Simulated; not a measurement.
# NdAgO4: properties of a relaxed candidate

This session takes a relaxed cell of NdAgO4 and sets out to compute bands, density of states and charges.

Computed with an electronic-structure code (DFT PBE, scalar-relativistic, plane waves, PAW; 4f electrons in the core of a trivalent norm-conserving potential, unless a step's input says otherwise).

1 further run of the same task is left out (set aside as unsound or not needed). Runs told in other sessions of the task aren't counted.

### 1 The system as given

It takes space group Cmmm (No. 65, orthorhombic). Conventional cell: a = 5.258 Å, b = 6.008 Å, c = 5.076 Å, α = 90.00°, β = 90.00°, γ = 90.00°. Nd (site symmetry mmm) is surrounded by 2 O at 2.28 Å. Ag (site symmetry mmm) has 4 O at 2.00 Å in its first shell of neighbours. O (site symmetry m2m) is surrounded by 1 O at 1.44 Å. O (site symmetry 2/m) is surrounded by 2 Ag at 2.00 Å.

As a file:

```xyz
6
Lattice="2.6288 -3.0039 0.0000 2.6288 3.0039 0.0000 0.0000 0.0000 5.0760" Properties=species:S:1:pos:R:3 pbc="T T T"
Nd    0.0000    0.0000    0.0000
Ag    2.6288    0.0000    2.5380
O     2.6288   -0.7199    0.0000
O     2.6288    0.7199    0.0000
O     1.3144   -1.5019    2.5380
O     1.3144    1.5019    2.5380
```

It is the end of an earlier relaxation with the same method, from a database cell with other species swapped in; it needn't be the stable form of this composition. At a tolerance of 0.05 Å it has space group Cmmm (No. 65); it has 13.36 Å³/atom, an uncorrected energy of -0.80 eV/atom over the elements.

### 2 Electronic structure at the relaxed geometry

input.yaml

```yaml
crystal:
  lattice:
    - [2.6287885857, -3.0038575276, 0.0]
    - [2.6287885857, 3.0038575276, 0.0]
    - [0.0, 0.0, 5.0760287896]
  atoms:
    - { symbol: Nd, position: [0.0, 0.0, 0.0] }
    - { symbol: Ag, position: [0.5, 0.5, 0.5] }
    - { symbol: O, position: [0.6198294603, 0.3801705397, 0.0] }
    - { symbol: O, position: [0.3801705397, 0.6198294603, 0.0] }
    - { symbol: O, position: [0.5, 0.0, 0.5] }
    - { symbol: O, position: [0.0, 0.5, 0.5] }
basis:
  ecutwfc: 660
kpoints:
  mp_grid: { grid: [10, 10, 8] }
  band_path:
    path:
      - [[0.0, 0.0, 0.0], [-0.5, 0.5, 0.0], [-0.44146644, 0.55853356, 0.0]]
      - [[0.44146644, 0.44146644, 0.0], [0.0, 0.0, 0.0], [0.0, 0.0, 0.5], [0.44146644, 0.44146644, 0.5]]
      - [[-0.44146644, 0.55853356, 0.5], [-0.5, 0.5, 0.5], [-0.5, 0.5, 0.0]]
      - [[0.0, 0.0, 0.0], [0.0, 0.5, 0.0], [0.0, 0.5, 0.5], [0.0, 0.0, 0.5], [-0.5, 0.5, 0.5]]
    npoints: 14
hamiltonian:
  xc: pbe
  pseudopotentials:
    kind: paw
    paw: { Nd: "pseudopotentials/pbe/nc/lanthanide_3plus/Nd.nc.paw" }
scf:
  occupations: { method: gaussian, width: 0.1 }
  n_extra_bands: 15
output:
  forces: true
  stress: true
  eigenvalues: true
  populations: true
  dos: { projected: true, de: 0.02, nscf_kmesh: { grid: [12, 12, 10] } }
  bader: true
```

On the command line:

```bash
dft run input.yaml --threads 1 --pin off --max-ram 2560MiB --backend cpu --events-out ev --progress --plain --runs-dir out
```

The program printed:

```text
Error: output.bader: true with hamiltonian.pseudopotentials: <unaugmented record beside PAW files> — this reads the all-electron partial waves of every species, and a norm-conserving record has none; drop the request, or put every species on PAW files
```

Run time: 0.14 s. Hardware: 1 thread of Intel Xeon at 2.50GHz (Skylake/Cascade Lake), shared host; peak memory 0.082 GiB.

The input was turned down before any cycle.

### 3 Static run: bands, density of states and charges

Changes to input.yaml since step 2:

```diff
@@ -16,9 +16,2 @@
   mp_grid: { grid: [10, 10, 8] }
-  band_path:
-    path:
-      - [[0.0, 0.0, 0.0], [-0.5, 0.5, 0.0], [-0.44146644, 0.55853356, 0.0]]
-      - [[0.44146644, 0.44146644, 0.0], [0.0, 0.0, 0.0], [0.0, 0.0, 0.5], [0.44146644, 0.44146644, 0.5]]
-      - [[-0.44146644, 0.55853356, 0.5], [-0.5, 0.5, 0.5], [-0.5, 0.5, 0.0]]
-      - [[0.0, 0.0, 0.0], [0.0, 0.5, 0.0], [0.0, 0.5, 0.5], [0.0, 0.0, 0.5], [-0.5, 0.5, 0.5]]
-    npoints: 14
 hamiltonian:
@@ -37,2 +30,6 @@
   dos: { projected: true, de: 0.02, nscf_kmesh: { grid: [12, 12, 10] } }
-  bader: true
+  bader: false
+  write_density: true
+  write_potential: true
+  elf: true
+  volumetric_format: npy
```

On the command line:

```bash
dft run input.yaml --threads 1 --pin off --max-ram 2560MiB --backend cpu --events-out ev --progress --plain --runs-dir out
```

The program printed:

```text
Warning: RAYON_NUM_THREADS=1 ignored (pool sized by the plan → 1); use --threads N
Nd: read from a norm-conserving record beside PAW files; such a site has no one-centre terms, and under a hybrid no exact exchange with its core (scaled_semilocal), whatever hamiltonian.pseudopotentials.frozen_core_exchange says
scf.n_extra_bands = 15 over 27 filled bands (N_el = 54.0): the run solves 42 bands
Engine: dft, x86_64-unknown-linux-gnu
Pseudopotentials: kind: paw
Pseudopotential: Nd, nc, valence charge 11, recommended cutoff 653.07327 eV (normal), <dir>
Pseudopotential: Ag, paw, valence charge 19, recommended cutoff 420 eV (normal), Ag.paw
Pseudopotential: O, paw, valence charge 6, recommended cutoff 420 eV (normal), O.paw
Functional definition: PBE
  parameter kappa = 0.804
  parameter beta = 0.06672455060314922
  exchange = pbe_x(kappa = kappa, mu = beta*pi^2/3)
  correlation = pbe_c(beta = beta)
Crystal: 6 atoms, lattice volume = 80.166 Å³
Basis set: ecut = 660 eV, 3111 PW (Γ), exchange–correlation on 72×72×90 points (8 copies of the dense FFT grid, shifted against one another)
Bands: 42, of which v1, the nominal top of the filled ones, is band 27 counted from 1 (26 counted from 0)
Symmetry: 8 space group operations
Space group: Cmmm (ITA 65), of the structure as read, at distance tolerance 4.3e-5 Å
k-points: 155 of 800
Non-local potential: Nd, projectors of the file, l = 0: 2, l = 1: 2, l = 2: 2, l = 3: 1
Non-local potential: Ag, projectors of the file, l = 0: 3, l = 1: 2, l = 2: 2, l = 3: 1
Non-local potential: O, projectors of the file, l = 0: 2, l = 1: 2, l = 2: 1
PAW form: soft (Blöchl's): semilocal exchange-correlation on the pseudo side does not see the compensation charge
PAW one-centre angular grid: Ag, 590 points (default); XC on 64 Gauss nodes
PAW one-centre angular grid: O, 110 points (default); XC on 64 Gauss nodes
Initial density: superposition of atomic densities (chi_scale 0.1, normalization cell, long waves kept (reshape's long-wave potential 0.00 eV rms))
Initial wavefunctions: pseudopotential atomic-orbital guess
Functional: x = pbe(κ = 0.804, μ = 0.2195149727645171), c = pbe(β = 0.06672455060314922)
SCF iter   1: F=—  HF=-10896.726188 eV  |F-HF|=—  |Δ(HF+E_count)|=         —  Δρ=9.81e-2  dr2=6.23e0  ethr=3.10e-3  ⟨swp⟩=5.2  Hψ=25152  notcnv=0  defer=351
preconditioner: auto → Kerker (q_TF=auto, 2.554 Å⁻¹)  [metal: Δε(μ)=0.003 eV  Ē_g=16.000 eV  σ=0.100 eV  W_gap=0.02  n_scr=24 (ndim 8)  ℏωp=27.5 eV  f_vac=0.000  D(μ)=3.26/eV (n_scr^D=28)]
SCF iter   2: F=—  HF=-10895.708385 eV  |F-HF|=—  |Δ(HF+E_count)|=    1.02e0  Δρ=5.34e-2  dr2=1.98e0  ethr=3.10e-3  ⟨swp⟩=2.3  Hψ=11091  notcnv=0  defer=1199
SCF iter   3: F=—  HF=-10895.258221 eV  |F-HF|=—  |Δ(HF+E_count)|=   4.50e-1  Δρ=1.08e-2  dr2=6.36e-2  ethr=3.10e-3  ⟨swp⟩=2.4  Hψ=9905  notcnv=0  defer=1199
SCF iter   4: F=—  HF=-10895.247773 eV  |F-HF|=—  |Δ(HF+E_count)|=   1.04e-2  Δρ=3.29e-3  dr2=1.90e-2  ethr=1.18e-4  ⟨swp⟩=2.3  Hψ=11125  notcnv=0  defer=1187
SCF iter   5: F=—  HF=-10895.245553 eV  |F-HF|=—  |Δ(HF+E_count)|=   2.22e-3  Δρ=1.04e-3  dr2=2.99e-3  ethr=3.52e-5  ⟨swp⟩=1.4  Hψ=5607  notcnv=0  defer=1187
SCF iter   6: F=—  HF=-10895.245038 eV  |F-HF|=—  |Δ(HF+E_count)|=   5.15e-4  Δρ=4.71e-4  dr2=4.37e-4  ethr=5.55e-6  ⟨swp⟩=2.4  Hψ=7653  notcnv=0  defer=1187
SCF iter   7: F=—  HF=-10895.244935 eV  |F-HF|=—  |Δ(HF+E_count)|=   1.03e-4  Δρ=2.01e-4  dr2=8.09e-5  ethr=8.08e-7  ⟨swp⟩=2.6  Hψ=8475  notcnv=0  defer=1187
SCF iter   8: F=—  HF=-10895.244919 eV  |F-HF|=—  |Δ(HF+E_count)|=   1.58e-5  Δρ=7.91e-5  dr2=7.00e-6  ethr=1.50e-7  ⟨swp⟩=2.2  Hψ=8035  notcnv=0  defer=1187
SCF iter   9: F=—  HF=-10895.244921 eV  |F-HF|=—  |Δ(HF+E_count)|=   1.26e-6  Δρ=2.34e-5  dr2=5.64e-7  ethr=1.30e-8  ⟨swp⟩=2.2  Hψ=8681  notcnv=0  defer=1187
SCF iter  10: F=-10895.244921 eV  HF=-10895.244921 eV  |F-HF|=4.02e-10  |Δ(HF+E_count)|=   3.01e-7  Δρ=9.34e-6  dr2=6.45e-8  ethr=1.85e-10  ⟨swp⟩=15.9  Hψ=53378  notcnv=0
SCF 1 converged in 10 iterations: F = -10895.244921 eV  dr2 = 6.45e-8
NSCF: frozen V_eff on 258 k-points
SCF converged after 10 iterations
Free energy (F): -10895.244921 eV
Harris-Foulkes:  -10895.244921 eV  (|F-HF|=4.02e-10)
Internal energy: -10895.227263 eV  (E = F + TS)
E sigma→0 (E₀):  -10895.236092 eV
Entropy (-TS):   -0.017658 eV (-2.943 meV/atom)
Fermi energy:    10.159578 eV
--- Per-component energies (eV) ---
  E_band       = -401.389496
  E_kinetic    = 1453.911681
  E_local      = -4891.527863  (includes V_loc(G=0)·N_el)
  E_nonlocal   = 326.816008
  E_hartree    = 2021.836190
  E_xc         = -730.533418
  E_vxc        = -786.073579  (∫ρ·V_xc dr)
  E_paw        = -4530.558581  (= ΣΔE_a)
  E_vpaw       = -548.195106  (= ΣTr[D̂ρ^β])
  E_aug_tail   = 0.001600  (compensation charges beyond the density's cutoff)
  E_ewald      = -4545.172878
  E_smearing   = -0.017658  (= −TS)
  E_closure    = 0.000000  (closes the sum)
  Σ components = -10895.244921   (vs F -10895.244921, Δ=0.00e0)
--- Forces (eV/Å), atoms counted from 1 ---
  atom   1  Nd     0.00000000     0.00000000     0.00000000
  atom   2  Ag    -0.00000000     0.00000000     0.00000000
  atom   3  O      0.00000000    -0.00476019     0.00000000
  atom   4  O      0.00000000     0.00476019     0.00000000
  atom   5  O     -0.00000000    -0.00000000     0.00000000
  atom   6  O      0.00000000     0.00000000     0.00000000
  max |Σ_I F_I| component: 8.67e-19 eV/Å
--- Stress (GPa, compression-positive) ---
       -0.025577       0.000000       0.000000
        0.000000       0.006184       0.000000
        0.000000       0.000000      -0.002549
  P = ⅓ Tr σ = -0.0073 GPa (-0.073 kbar)
--- Band table (eV; the first three rows and the last of 155) ---
  k-point 0: bands = ["-81.4832", "-45.1432", "-45.1382", "-44.5596", "-28.1926", "-12.1649", "-9.5795", "-9.1119", "-9.0893", "-7.2506", "-6.4726", "-4.3527", "2.2265", "4.4645", "5.2104", "6.2484", "6.2659", "6.4276", "6.6413", "6.6892", "7.0257", "7.1677", "7.7659", "8.4539", "8.7576", "8.9390", "9.5276", "9.9251", "12.9547", "13.6247", "13.7474", "14.5676", "15.1296", "15.5977", "17.5820", "19.0525", "20.7017", "22.5614", "23.8163", "24.7062", "24.8545", "24.9280"]
  k-point 1: bands = ["-81.4832", "-45.1432", "-45.1382", "-44.5596", "-28.1925", "-12.1620", "-9.5793", "-9.1293", "-9.0892", "-7.2303", "-6.4719", "-4.3537", "2.2190", "4.4025", "5.1902", "6.2673", "6.2675", "6.4650", "6.6292", "6.6370", "7.0949", "7.1468", "7.7659", "8.3980", "8.7366", "9.0231", "9.5117", "9.9118", "13.1678", "13.6596", "13.7950", "14.6302", "15.1295", "15.6202", "17.5605", "19.0820", "20.4232", "22.6265", "23.5250", "24.3674", "24.7238", "24.7740"]
  k-point 2: bands = ["-81.4832", "-45.1432", "-45.1382", "-44.5596", "-28.1924", "-12.1549", "-9.5789", "-9.1701", "-9.0888", "-7.1827", "-6.4702", "-4.3561", "2.2014", "4.2646", "5.1448", "6.2703", "6.3116", "6.4986", "6.5590", "6.6301", "7.0892", "7.2446", "7.7660", "8.2823", "8.6894", "9.2120", "9.4675", "9.8811", "13.5912", "13.9012", "13.9087", "14.7873", "15.1286", "15.6783", "17.4017", "19.0780", "19.9407", "22.8246", "22.9975", "23.6998", "24.1949", "24.5349"]
  k-point 154: bands = ["-81.4832", "-45.1446", "-45.1401", "-44.5593", "-28.1539", "-12.1226", "-10.1532", "-9.3251", "-9.0703", "-6.5464", "-6.1317", "-4.0363", "2.7811", "3.0931", "3.5496", "4.2268", "4.4388", "4.6096", "5.5599", "6.1290", "8.3009", "9.4060", "9.4787", "9.7577", "9.9559", "10.0458", "10.3240", "12.4979", "13.8977", "13.9125", "14.5880", "14.8333", "14.9153", "15.2337", "19.0944", "20.1409", "20.4491", "21.5371", "21.9893", "22.3704", "22.7175", "24.0616"]
--- Löwdin populations: 6 sites ---
  site symbol       q [e]
     0     Nd      9.7377
     1     Ag     17.7234
     2      O      6.3825
     3      O      6.3825
     4      O      6.7766
     5      O      6.7766
  spilling = 0.004087 (of n_electrons = 54.000000)
```

It took 4.1 min on 1 thread of Intel Xeon at 2.50GHz (Skylake/Cascade Lake), shared host; peak memory 1.3 GiB.

Per atom:

```tsv
atom	Löwdin electrons
Nd1	9.74
Ag2	17.72
O3	6.38
O4	6.38
O5	6.78
O6	6.78
```

The Löwdin counts miss 0.22 of the 54 electrons, which the atomic orbitals do not span, so they are no charges.

Counts of states by energy window (eV from the Fermi level), total and by projection:

| from | to | total | Nd 5d | Ag 4d | O 2p |
| --- | --- | --- | --- | --- | --- |
| -8 | -7 | 1.01 | 0.09 | 0.05 | 0.76 |
| -7 | -6 | 3.85 | 0.14 | 0.87 | 2.52 |
| -6 | -5 | 4.28 | 0.18 | 1.07 | 2.88 |
| -5 | -4 | 4.39 | 0.07 | 2.85 | 1.39 |
| -4 | -3 | 2.68 | 0.09 | 1.59 | 0.94 |
| -3 | -2 | 1.98 | 0.13 | 0.67 | 1.03 |
| -2 | -1 | 5.08 | 0.27 | 0.95 | 3.64 |
| -1 | 0 | 6.76 | 0.17 | 1.04 | 5.40 |
| 0 | 1 | 0.91 | 0.01 | 0.24 | 0.57 |
| 1 | 2 | 0.52 | 0.01 | 0.18 | 0.27 |
| 2 | 3 | 1.39 | 0.45 | 0.12 | 0.60 |
| 3 | 4 | 3.67 | 2.64 | 0.10 | 0.64 |
| 4 | 5 | 5.34 | 3.75 | 0.01 | 1.14 |
| 5 | 6 | 1.37 | 0.60 | 0.01 | 0.33 |

Below -8 eV lie 24 or so more states.

The maps below are laid out on this run's own conventional cell (a, b, c = 5.258, 6.008, 5.076 Å).

Density in a lattice plane of the grid's cell (edges 6.01 and 5.08 Å, at 0.000 of the third edge), which holds Nd and Ag and O.

Ten even steps from ' ' (0.03 e/Å³) to '@' (21.05 e/Å³):
```
                ..::::..  ..::::..              
                                                
                                                
                                                
                                                
                    ....::....                  
                    ::++**++::                  
                  ..==##@@##==..                
                    ::++**++::                  
                    ....::....                  
                                                
                                                
                                                
                                                
                ..::::..  ..::::..              
              ..::--::..  ..::--::..            
```
Columns run along the first of these edges and rows up along the second, over one cell in 24 and 16 even steps from the bottom left corner. Atoms in the plane (fractional): Nd at (0.00, 0.00), Ag at (0.50, 0.50), O at (0.38, 0.00), O at (0.62, 0.00).

ELF in the same plane.

Ten even steps from ' ' (0.02) to '@' (0.87):
```
::++%%@@++..++%%%%%%##******##%%%%%%++..++@@%%++
@@@@@@%%--..==%%@@@@%%++::++%%@@@@%%==..--%%@@@@
@@@@##==    ..==****--..  ..--****==..    ==##@@
----..                                      ..--
                  ..::------::..                
                ..--==++**++==--..              
                ..==**##%%##**==..              
                ::++##@@@@@@##++::              
                ..==**##%%##**==..              
                ..--==++**++==--..              
                  ..::------::..                
----..                                      ..--
@@@@##==    ..==****--..  ..--****==..    ==##@@
@@@@@@%%--..==%%@@@@%%++::++%%@@@@%%==..--%%@@@@
::++%%@@++..++%%%%%%##******##%%%%%%++..++@@%%++
  ..##@@++..==##**----**%%**----**##==..++@@##..
```
Columns run along the first of these edges and rows up along the second, over one cell in 24 and 16 even steps from the bottom left corner. Atoms in the plane (fractional): Nd at (0.00, 0.00), Ag at (0.50, 0.50), O at (0.38, 0.00), O at (0.62, 0.00).

Both are smooth fields of the valence electrons: close to the nuclei they are not physical.

Outside the cores ELF peaks at 0.89 beside O, off the lines to its neighbours, 0.6 Å from O; 0.72 on the O–O line, 0.7 Å from O.

### 4 A run with other settings

Changes to input.yaml since step 3:

```diff
@@ -12,4 +12,3 @@
     - { symbol: O, position: [0.0, 0.5, 0.5] }
-basis:
-  ecutwfc: 660
+  symmetry: { detect: false }
 kpoints:
@@ -21,15 +20,8 @@
     paw: { Nd: "pseudopotentials/pbe/nc/lanthanide_3plus/Nd.nc.paw" }
+  hubbard: { sites: [{ species: Nd, l: f, u_eff: 1.0 }], double_counting: fll }
 scf:
   occupations: { method: gaussian, width: 0.1 }
-  n_extra_bands: 15
 output:
   forces: true
+  eigenvalues: true
   stress: true
-  eigenvalues: true
-  populations: true
-  dos: { projected: true, de: 0.02, nscf_kmesh: { grid: [12, 12, 10] } }
-  bader: false
-  write_density: true
-  write_potential: true
-  elf: true
-  volumetric_format: npy
```

On the command line:

```bash
dft run input.yaml --threads 1 --pin off --max-ram 2560MiB --backend cpu --events-out ev --progress --plain --runs-dir out
```

The program printed:

```text
Error: inconsistent input (hamiltonian.hubbard.sites[].l, hamiltonian.hubbard.sites[].shell): hamiltonian.hubbard: the Nd pseudopotential carries no l=3 pseudo-atomic shell — pick an l its table provides
```

Run time: 0.31 s. Hardware: 1 thread of Intel Xeon at 2.50GHz (Skylake/Cascade Lake), shared host; peak memory 0.086 GiB.

### 5 Why it ended so

The run ended at the input check. The line that matters: «inconsistent input (hamiltonian.hubbard.sites[].l, hamiltonian.hubbard.sites[].shell): hamiltonian.hubbard: the Nd pseudopotential carries no l=3 pseudo-atomic shell — pick an l its table provides»

Look at the input: hamiltonian.hubbard.sites is [{species: Nd, l: f, u_eff: 1.0}]. There is no such shell to put a U on.

The cure: delete hamiltonian.hubbard.sites.

### 6 What came out

| quantity | value |
| --- | --- |
| gap | none (metal) |
| states at the Fermi level | 2.84 per eV per cell |

**Reading.** Bands cross the Fermi level: a metal at this level of theory. Of the projected weight within 0.25 eV of the Fermi level, the largest part is O 2p (84 %). These runs have no spin-orbit coupling; with Nd it would split and shift bands. Spin polarisation is off in the runs that give these values; a magnetic solution could lie lower. The lanthanide's 4f electrons sit in the core of its potential, so it is trivalent by construction and shows no f bands or moments.
